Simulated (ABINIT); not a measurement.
Runs of ABINIT 10.8.3 (patched build) on BiTe. It takes space group R-3m (No. 166, trigonal). Conventional cell: a = 4.845 Å, b = 4.845 Å, c = 9.952 Å, α = 90.00°, β = 90.00°, γ = 120.00°. Bi (site symmetry -3m) has 6 Te at 3.25 Å as nearest neighbours. Te (site symmetry -3m) has 6 Bi at 3.25 Å as nearest neighbours. The cell comes from a database or a generator and needn't be the stable form of this composition.

| level | cell | k mesh | cutoff (eV) | optimiser (ionmov) | fine-grid cutoff | gap on the mesh (eV) | pressure (GPa) | relaxed volume (Å³/atom) |
| --- | --- | --- | --- | --- | --- | --- | --- | --- |
| PBE | relaxed to 10 GPa | 7 × 7 × 7 | 599 | 2 | 1197.3 eV | none | 10.0 | - |
| PBE | relaxed | 7 × 7 × 7 | 599 | 2 | 1197.3 eV | none | 0.0 | (a) |
| PBE | relaxed to 20 GPa | 7 × 7 × 7 | 599 | 2 | 1197.3 eV | none | 20.0 | - |
| WC | relaxed | 5 × 5 × 5 | 707 | 22 | 1306.15 eV | none | 0.0 | 31.79 |
| revPBE | relaxed | 5 × 5 × 5 | 707 | 22 | 1306.15 eV | none | 0.0 | 34.46 |
| PBE | relaxed to 5 GPa | 7 × 7 × 7 | 599 | 2 | 1197.3 eV | none | 5.0 | - |
| PW91 | relaxed | 5 × 5 × 5 | 707 | 22 | 1306.15 eV | none | 0.0 | 33.72 |

Alike in all rows: task relaxation of cell and atoms; potentials or basis JTH PAW PBE v2.0; no spin polarisation; smearing fermi-dirac 0.05 eV.

Fill in the values left out.

(a) 33.78.

Caveats: spin-orbit coupling is left out, which moves the levels of the heavy elements; the PAW data sets were made with another functional, which shifts forces and pressure a little (some runs); the volume moved by over 15 % (some runs).

A k mesh can miss the band edges, and the runs leave out spin-orbit coupling on Bi, Te.

A gap of «none» marks a metal or a gap under the smearing width.

Wall-clock times with 2 atoms in the input: WC cell relaxation, 4 min; revPBE cell relaxation, 4.2 min; PW91 cell relaxation, 5.2 min; PBE cell relaxation (4 runs), 2.6 to 16 min each. They ran on one thread of Arm Neoverse V1 or Arm Neoverse V2. Launch command: `abinit run.abi > log 2>&1`. Each time covers all that its run computed. The hosts were shared with other jobs, which can slow a run.
